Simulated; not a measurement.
# BPd3: one candidate structure

Where does BPd3 go from the start given, structure reported for this formula (Pnma, No. 62)?

Method: DFT PBE, scalar-relativistic, plane waves, PAW.

## (1) The structure to begin with

Symmetry: Pnma, No. 62, orthorhombic system. The conventional cell has a = 5.460 Å, b = 7.560 Å, c = 4.842 Å, α = 90.00°, β = 90.00°, γ = 90.00°. B (site symmetry m) is surrounded by 6 Pd at 2.17 Å. Pd (site symmetry m) has 2 B at 2.17 Å as nearest neighbours. Pd (site symmetry 1) has 2 B at 2.17 Å as nearest neighbours.

Structure file:

```xyz
16
Lattice="5.4602 0.0000 0.0000 0.0000 7.5596 0.0000 0.0000 0.0000 4.8417" Properties=species:S:1:pos:R:3 pbc="T T T"
B     4.8268    1.8899    2.0965
B     3.3635    5.6697    4.5173
B     2.0967    1.8899    0.3244
B     0.6334    5.6697    2.7452
Pd    0.2097    1.8899    4.0941
Pd    2.5204    5.6697    1.6733
Pd    2.9398    1.8899    3.1684
Pd    5.2505    5.6697    0.7476
Pd    0.9828    0.5254    1.5900
Pd    1.7473    7.0342    4.0109
Pd    3.7129    3.2544    0.8308
Pd    4.4774    4.3052    3.2517
Pd    4.4774    7.0342    3.2517
Pd    3.7129    0.5254    0.8308
Pd    1.7473    4.3052    4.0109
Pd    0.9828    3.2544    1.5900
```

## (2) Probe: one point at the start

The input, input.yaml:

```yaml
crystal:
  lattice:
    - [5.4602, 0.0, 0.0]
    - [0.0, 7.5596, 0.0]
    - [0.0, 0.0, 4.8417]
  atoms:
    - { symbol: B, position: [0.884, 0.25, 0.433] }
    - { symbol: B, position: [0.616, 0.75, 0.933] }
    - { symbol: B, position: [0.384, 0.25, 0.067] }
    - { symbol: B, position: [0.116, 0.75, 0.567] }
    - { symbol: Pd, position: [0.0384, 0.25, 0.8456] }
    - { symbol: Pd, position: [0.4616, 0.75, 0.3456] }
    - { symbol: Pd, position: [0.5384, 0.25, 0.6544] }
    - { symbol: Pd, position: [0.9616, 0.75, 0.1544] }
    - { symbol: Pd, position: [0.18, 0.0695, 0.3284] }
    - { symbol: Pd, position: [0.32, 0.9305, 0.8284] }
    - { symbol: Pd, position: [0.68, 0.4305, 0.1716] }
    - { symbol: Pd, position: [0.82, 0.5695, 0.6716] }
    - { symbol: Pd, position: [0.82, 0.9305, 0.6716] }
    - { symbol: Pd, position: [0.68, 0.0695, 0.1716] }
    - { symbol: Pd, position: [0.32, 0.5695, 0.8284] }
    - { symbol: Pd, position: [0.18, 0.4305, 0.3284] }
basis:
  ecutwfc: 420
kpoints:
  mp_grid: { grid: [4, 4, 4] }
hamiltonian:
  xc: pbe
scf:
  occupations: { method: gaussian, width: 0.1 }
  lower_state_search: "off"
output:
  forces: true
  stress: true
  eigenvalues: true
```

Run with:

```console
> dft run input.yaml --threads 4 --pin off --max-ram 10240MiB --backend cpu --events-out ev --progress --plain --runs-dir out
```

What it wrote (excerpt; [...] marks lines left out):

```text
Warning: RAYON_NUM_THREADS=4 ignored (pool sized by the plan → 4); use --threads N
[...]
Pseudopotentials: kind: paw
Pseudopotential: B, paw, valence charge 3, recommended cutoff 420 eV (normal), B.paw
Pseudopotential: Pd, paw, valence charge 18, recommended cutoff 420 eV (normal), Pd.paw
Functional definition: PBE
[...]
Crystal: 16 atoms, lattice volume = 199.851 Å³
Basis set: ecut = 420 eV, 3907 PW (Γ), exchange–correlation on 80×108×72 points (8 copies of the dense FFT grid, shifted against one another)
Bands: 137, of which v1, the nominal top of the filled ones, is band 114 counted from 1 (113 counted from 0)
Symmetry: 8 space group operations
Space group: Pnma (ITA 62), of the structure as read, at distance tolerance 5.8e-5 Å
k-points: 27 of 64
[...]
SCF iter   1: F=—  HF=-84301.862211 eV  |F-HF|=—  |Δ(HF+E_count)|=         —  Δρ=4.36e-3  dr2=1.06e-2  ethr=1.77e-3  ⟨swp⟩=5.0  Hψ=12905  notcnv=0  defer=248
[...]
SCF iter   6: F=-84301.866285 eV  HF=-84301.866285 eV  |F-HF|=1.25e-8  |Δ(HF+E_count)|=   1.93e-8  Δρ=4.62e-6  dr2=3.47e-8  ethr=4.39e-11  ⟨swp⟩=9.2  Hψ=14816  notcnv=0
[...]
SCF converged after 6 iterations
Free energy (F): -84301.866285 eV
[...]
E sigma→0 (E₀):  -84301.852601 eV
Entropy (-TS):   -0.027367 eV (-1.710 meV/atom)
Fermi energy:    19.460532 eV
[...]
--- Forces (eV/Å), atoms counted from 1 ---
  atom   1  B      0.15753689     0.00000000     0.07500728
  atom   2  B     -0.15753689     0.00000000     0.07500728
  atom   3  B      0.15753689     0.00000000    -0.07500728
  atom   4  B     -0.15753689    -0.00000000    -0.07500728
  atom   5  Pd    -0.04702973     0.00000000    -0.02763676
  atom   6  Pd     0.04702973    -0.00000000    -0.02763676
  atom   7  Pd    -0.04702973     0.00000000     0.02763676
  atom   8  Pd     0.04702973    -0.00000000     0.02763676
[...]
--- Stress (GPa, compression-positive) ---
        7.022143      -0.000000       0.000000
       -0.000000       7.728360       0.000000
        0.000000       0.000000       7.023787
  P = ⅓ Tr σ = 7.2581 GPa (72.581 kbar)
--- Band table (eV; the first three rows and the last of 27) ---
[...]
```

It took 12 s on 4 threads of Arm Neoverse V1, shared host; peak memory 1 GiB.

Read-out: pressure 7.3 GPa, largest force 0.17 eV/Å, gap on this mesh none (metal). Stress or forces are large, so a loose relaxation on a coarse mesh comes first.

## (3) Coarse relaxation

input.yaml: that of step 2 with these lines changed.

```diff
@@ -25,3 +25,3 @@
 kpoints:
-  mp_grid: { grid: [4, 4, 4] }
+  mp_grid: { grid: [4, 2, 4] }
 hamiltonian:
@@ -35 +35,6 @@
   eigenvalues: true
+relax:
+  adjacent_minimum: "off"
+  f_tol: 0.04
+  max_steps: 70
+  cell: { stress_tol: 0.4 }
```

Run with:

```console
> dft run input.yaml --threads 4 --pin off --max-ram 10240MiB --backend cpu --events-out ev --progress --plain --runs-dir out
```

What it wrote:

```text
Warning: RAYON_NUM_THREADS=4 ignored (pool sized by the plan → 4); use --threads N
Engine: dft, aarch64-unknown-linux-gnu
Pseudopotentials: kind: paw
Pseudopotential: B, paw, valence charge 3, recommended cutoff 420 eV (normal), B.paw
Pseudopotential: Pd, paw, valence charge 18, recommended cutoff 420 eV (normal), Pd.paw
Functional definition: PBE
  parameter kappa = 0.804
  parameter beta = 0.06672455060314922
  exchange = pbe_x(kappa = kappa, mu = beta*pi^2/3)
  correlation = pbe_c(beta = beta)
Crystal: 16 atoms, lattice volume = 199.851 Å³
Basis set: ecut = 420 eV, 3907 PW (Γ), exchange–correlation on 80×108×72 points (8 copies of the dense FFT grid, shifted against one another)
Bands: 137, of which v1, the nominal top of the filled ones, is band 114 counted from 1 (113 counted from 0)
Symmetry: 8 space group operations
Space group: Pnma (ITA 62), of the structure as read, at distance tolerance 5.8e-5 Å
k-points: 18 of 32
Non-local potential: B, projectors of the file, l = 0: 2, l = 1: 2, l = 2: 1
Non-local potential: Pd, projectors of the file, l = 0: 2, l = 1: 2, l = 2: 2, l = 3: 1
PAW form: soft (Blöchl's): semilocal exchange-correlation on the pseudo side does not see the compensation charge
PAW one-centre angular grid: B, 110 points (default); XC on 64 Gauss nodes
PAW one-centre angular grid: Pd, 590 points (default); XC on 64 Gauss nodes
Initial density: superposition of atomic densities (neutral atoms: chi_scale 0, normalization atom), corrected by the library's trained network
Initial wavefunctions: pseudopotential atomic-orbital guess
Functional: x = pbe(κ = 0.804, μ = 0.2195149727645171), c = pbe(β = 0.06672455060314922)
SCF iter   1: F=—  HF=-84301.875951 eV  |F-HF|=—  |Δ(HF+E_count)|=         —  Δρ=4.67e-3  dr2=1.55e-2  ethr=1.77e-3  ⟨swp⟩=5.0  Hψ=8585  notcnv=0  defer=162
preconditioner: auto → Resta (q_TF=auto, 2.789 Å⁻¹)  ε∞=13.7  [insulator: Δε(μ)=0.177 eV  Ē_g=8.482 eV  σ=0.100 eV  W_gap=0.75  n_scr=74 (ndim 8)  ℏωp=30.2 eV  f_vac=0.000  D(μ)=4.49/eV (n_scr^D=28)  ε∞_Penn≈13.7]
SCF iter   2: F=—  HF=-84301.877804 eV  |F-HF|=—  |Δ(HF+E_count)|=   1.85e-3  Δρ=2.44e-3  dr2=4.01e-3  ethr=6.81e-6  ⟨swp⟩=1.1  Hψ=2846  notcnv=0  defer=165
SCF iter   3: F=—  HF=-84301.879045 eV  |F-HF|=—  |Δ(HF+E_count)|=   1.24e-3  Δρ=3.06e-4  dr2=1.32e-4  ethr=1.76e-6  ⟨swp⟩=2.2  Hψ=3331  notcnv=0  defer=165
SCF iter   4: F=—  HF=-84301.879059 eV  |F-HF|=—  |Δ(HF+E_count)|=   1.42e-5  Δρ=6.65e-5  dr2=5.74e-6  ethr=5.80e-8  ⟨swp⟩=2.2  Hψ=3190  notcnv=0  defer=165
SCF iter   5: F=—  HF=-84301.879135 eV  |F-HF|=—  |Δ(HF+E_count)|=   7.65e-5  Δρ=1.53e-5  dr2=4.94e-7  ethr=2.52e-9  ⟨swp⟩=2.2  Hψ=3546  notcnv=0  defer=165
SCF iter   6: F=-84301.879135 eV  HF=-84301.879135 eV  |F-HF|=3.96e-9  |Δ(HF+E_count)|=   6.87e-9  Δρ=3.56e-6  dr2=1.67e-8  ethr=4.39e-11  ⟨swp⟩=8.7  Hψ=9056  notcnv=0
SCF 1 converged in 6 iterations: F = -84301.879135 eV  dr2 = 1.67e-8
relax step   1: F+E_penalty+E_count = -84301.87913545 eV  Δ(F+E_penalty+E_count) = +0.000e0 eV  max|allowed force component| = 1.555e-1 eV/Å  Δτ_max = 0.0000 Å  P = +7.242 GPa  Ω = 199.851 Å³  (6 SCF iters, dr2 threshold 1.00e-7 eV, accepted)
[... 13 lines left out ...]
relax step   2: F+E_penalty+E_count = -84301.99456428 eV  Δ(F+E_penalty+E_count) = -1.154e-1 eV  max|allowed force component| = 1.587e-1 eV/Å  Δτ_max = 0.0413 Å  P = -3.300 GPa  Ω = 211.840 Å³  energy of the carried Pulay correction = -8.552e-3 eV  (6 SCF iters, dr2 threshold 1.60e-6 eV, accepted)
[... 12 lines left out ...]
relax step   3: F+E_penalty+E_count = -84302.05444794 eV  Δ(F+E_penalty+E_count) = -5.988e-2 eV  max|allowed force component| = 1.092e-1 eV/Å  Δτ_max = 0.0150 Å  P = -0.333 GPa  Ω = 207.901 Å³  energy of the carried Pulay correction = -5.798e-3 eV  (6 SCF iters, dr2 threshold 1.60e-6 eV, accepted)
[... 11 lines left out ...]
relax step   4: F+E_penalty+E_count = -84302.06042725 eV  Δ(F+E_penalty+E_count) = -5.979e-3 eV  max|allowed force component| = 1.208e-2 eV/Å  Δτ_max = 0.0141 Å  P = +0.002 GPa  Ω = 207.518 Å³  energy of the carried Pulay correction = -5.528e-3 eV  (6 SCF iters, dr2 threshold 7.46e-7 eV, accepted)
[... 12 lines left out ...]
relax step   5: F+E_penalty+E_count = -84302.06546008 eV  Δ(F+E_penalty+E_count) = -5.033e-3 eV  max|allowed force component| = 1.200e-2 eV/Å  Δτ_max = 0.0000 Å  P = -0.011 GPa  Ω = 207.518 Å³  stress off target by 6.81e-2 GPa  SCF on the basis re-selected at this cell (its energy is not comparable with the rows above)  (6 SCF iters)
basis re-selected at this cell: Δ(F+E_penalty+E_count) = -5.033e-3 eV, ΔP = -0.013 GPa vs the last step (what re-selecting the basis moved, of the pressure what is left beyond the Pulay correction that the steps carried, after the strain that the cell walked since its last selection, with what the two solves' SCF thresholds leave and, on support functions, any second-order correction that the steps lacked; it is no measure of the basis error at this ecutwfc). This SCF's stress stands 6.81e-2 GPa from its target on what of the cell is left free (relax.cell.stress_tol is 4.00e-1 GPa) and its largest allowed force component is 1.20e-2 eV/Å (relax.f_tol is 4.00e-2 eV/Å): within both
SCF converged after 6 iterations
Free energy (F): -84302.065460 eV
Harris-Foulkes:  -84302.065460 eV  (|F-HF|=0.00e0)
Internal energy: -84302.043271 eV  (E = F + TS)
E sigma→0 (E₀):  -84302.054366 eV
Entropy (-TS):   -0.022189 eV (-1.387 meV/atom)
Fermi energy:    18.523808 eV
--- Per-component energies (eV) ---
  E_band       = -1856.477266
  E_kinetic    = 6344.062460
  E_local      = -22692.094105  (includes V_loc(G=0)·N_el)
  E_nonlocal   = 2650.892242
  E_hartree    = 9248.229600
  E_xc         = -2152.881569
  E_vxc        = -2692.983281  (∫ρ·V_xc dr)
  E_paw        = -45316.477494  (= ΣΔE_a)
  E_vpaw       = -3962.816071  (= ΣTr[D̂ρ^β])
  E_aug_tail   = 0.002238  (compensation charges beyond the density's cutoff)
  E_ewald      = -32383.776642
  E_smearing   = -0.022189  (= −TS)
  E_closure    = -0.000000  (closes the sum)
  Σ components = -84302.065460   (vs F -84302.065460, Δ=0.00e0)
--- Forces (eV/Å), atoms counted from 1 ---
  atom   1  B     -0.00293372     0.00000000     0.01200005
  atom   2  B      0.00293372     0.00000000     0.01200005
  atom   3  B     -0.00293372     0.00000000    -0.01200005
  atom   4  B      0.00293372     0.00000000    -0.01200005
  atom   5  Pd     0.00087083    -0.00000000    -0.00720883
  atom   6  Pd    -0.00087083     0.00000000    -0.00720883
  atom   7  Pd     0.00087083     0.00000000     0.00720883
  atom   8  Pd    -0.00087083     0.00000000     0.00720883
  atom   9  Pd     0.00058128    -0.00394167     0.00335868
  atom  10  Pd    -0.00058128     0.00394167     0.00335868
  atom  11  Pd     0.00058128     0.00394167    -0.00335868
  atom  12  Pd    -0.00058128    -0.00394167    -0.00335868
  atom  13  Pd    -0.00058128     0.00394167    -0.00335868
  atom  14  Pd     0.00058128    -0.00394167    -0.00335868
  atom  15  Pd    -0.00058128    -0.00394167     0.00335868
  atom  16  Pd     0.00058128     0.00394167     0.00335868
  max |Σ_I F_I| component: 1.73e-18 eV/Å
--- Stress (GPa, compression-positive) ---
        0.003853       0.000000       0.000000
        0.000000       0.030684       0.000000
        0.000000       0.000000      -0.068128
  P = ⅓ Tr σ = -0.0112 GPa (-0.112 kbar)
--- Band table (eV; the first three rows and the last of 18) ---
  k-point 0: bands = ["-65.9791", "-65.9677", "-65.9600", "-65.9573", "-65.9517", "-65.9501", "-65.9472", "-65.9416", "-65.8062", "-65.8049", "-65.7970", "-65.7970", "-31.9411", "-31.9093", "-31.8587", "-31.8449", "-31.8374", "-31.8360", "-31.8138", "-31.8011", "-31.7890", "-31.7724", "-31.7717", "-31.7668", "-31.7650", "-31.7398", "-31.7237", "-31.7195", "-31.7080", "-31.7028", "-31.6988", "-31.6921", "-31.6338", "-31.5816", "-31.5496", "-31.5424", "-31.5395", "-31.4831", "-31.4647", "-31.4560", "-31.4500", "-31.4320", "-31.4209", "-31.4187", "-31.3882", "-31.3846", "-31.3716", "-31.3661", "8.5138", "9.7235", "10.3996", "10.7230", "12.2080", "12.4976", "12.5709", "12.9385", "13.0607", "13.3421", "13.5354", "13.5841", "13.6534", "13.6879", "14.0341", "14.1302", "14.1545", "14.1672", "14.3504", "14.4619", "14.5062", "14.5866", "14.5884", "14.7308", "14.7488", "14.7688", "14.9622", "15.0756", "15.1439", "15.2046", "15.2331", "15.2847", "15.3352", "15.3757", "15.5086", "15.6306", "15.6624", "15.6631", "15.6687", "15.7281", "15.7811", "15.8838", "15.9852", "16.1812", "16.2439", "16.3336", "16.4537", "16.4626", "16.5391", "16.5464", "16.6334", "16.8144", "16.8925", "17.1442", "17.2216", "17.3108", "17.4140", "17.5770", "17.6818", "17.6883", "17.8270", "17.8422", "17.9712", "18.0018", "18.3455", "18.4002", "18.6605", "19.7273", "19.8066", "19.8194", "20.6259", "21.0559", "21.3518", "21.8797", "22.6460", "22.6538", "22.8164", "23.2129", "23.4524", "23.5098", "24.0578", "24.6386", "24.9246", "25.6393", "26.6576", "26.9957", "27.3017", "27.6079", "27.6903"]
[... 3 lines left out ...]
--- Relaxed structure (4 steps of the walk, 4 accepted, 1 SCFs on fresh bases) ---
  F+E_penalty+E_count = -84302.06546008 eV   max|allowed force component| = 1.200e-2 eV/Å   (the final SCF, on the basis selected at the relaxed cell)
  cell:  # Å, volume = 207.5185 Å³
    - [5.506262047659746, 1.7536791403261257e-33, 1.2018437951084361e-85]
    - [2.42795180681948e-33, 7.710210547724686, 9.338321504093426e-34]
    - [1.0657058537739487e-85, 5.980918464782415e-34, 4.888027140753439]
  atoms:
    - { symbol: B, position: [0.8876037358261457, 0.25, 0.4340592649908927] }
    - { symbol: B, position: [0.6123962641738544, 0.7500000000000001, 0.934059264990893] }
    - { symbol: B, position: [0.3876037358261456, 0.25, 0.0659407350091073] }
    - { symbol: B, position: [0.1123962641738544, 0.7500000000000001, 0.5659407350091074] }
    - { symbol: Pd, position: [0.03824279096908545, 0.25, 0.8419951418635149] }
    - { symbol: Pd, position: [0.46175720903091455, 0.7500000000000001, 0.34199514186351493] }
    - { symbol: Pd, position: [0.5382427909690856, 0.25, 0.6580048581364851] }
    - { symbol: Pd, position: [0.9617572090309146, 0.7500000000000001, 0.15800485813648518] }
    - { symbol: Pd, position: [0.17882181050983578, 0.07214261741215346, 0.32433737922351663] }
    - { symbol: Pd, position: [0.3211781894901642, 0.9278573825878467, 0.8243373792235168] }
    - { symbol: Pd, position: [0.6788218105098359, 0.4278573825878465, 0.1756626207764834] }
    - { symbol: Pd, position: [0.8211781894901641, 0.5721426174121533, 0.6756626207764835] }
    - { symbol: Pd, position: [0.8211781894901641, 0.9278573825878467, 0.6756626207764835] }
    - { symbol: Pd, position: [0.6788218105098359, 0.07214261741215346, 0.1756626207764834] }
    - { symbol: Pd, position: [0.3211781894901642, 0.5721426174121533, 0.8243373792235168] }
    - { symbol: Pd, position: [0.17882181050983578, 0.4278573825878465, 0.32433737922351663] }
```

Run time: 53 s. Hardware: 4 threads of Arm Neoverse V1, shared host; peak memory 0.92 GiB.

The steps of the relaxation:

| step | energy from step 1 (eV/cell) | largest force component (eV/Å) | pressure (GPa) | volume (Å³) |
| --- | --- | --- | --- | --- |
| 1 | 0.0000 | 0.1555 | 7.24 | 199.85 |
| 2 | -0.1154 | 0.1587 | -3.30 | 211.84 |
| 3 | -0.1753 | 0.1092 | -0.33 | 207.90 |
| 4 | -0.1813 | 0.0121 | 0.00 | 207.52 |
| 5 | -0.1863 | 0.0120 | -0.01 | 207.52 |

Step 1 is the start. Step 5 repeats the geometry before it on a plane-wave basis chosen anew for that cell, so its energy need not be comparable with the rows above.

|  | before | after | change |
| --- | --- | --- | --- |
| a (Å) | 5.460 | 5.506 | +0.8 % |
| b (Å) | 7.560 | 7.710 | +2.0 % |
| c (Å) | 4.842 | 4.888 | +1.0 % |
| volume (Å³/atom) | 12.49 | 12.97 | +3.8 % |
| shortest distance (Å) | 2.168 | 2.160 | -0.4 % |
| space group (0.01 Å) | Pnma | Pnma | same |

The run keeps the 8 symmetry operations of the start, so it could not have lowered the symmetry.

[end of part 1 of 2]
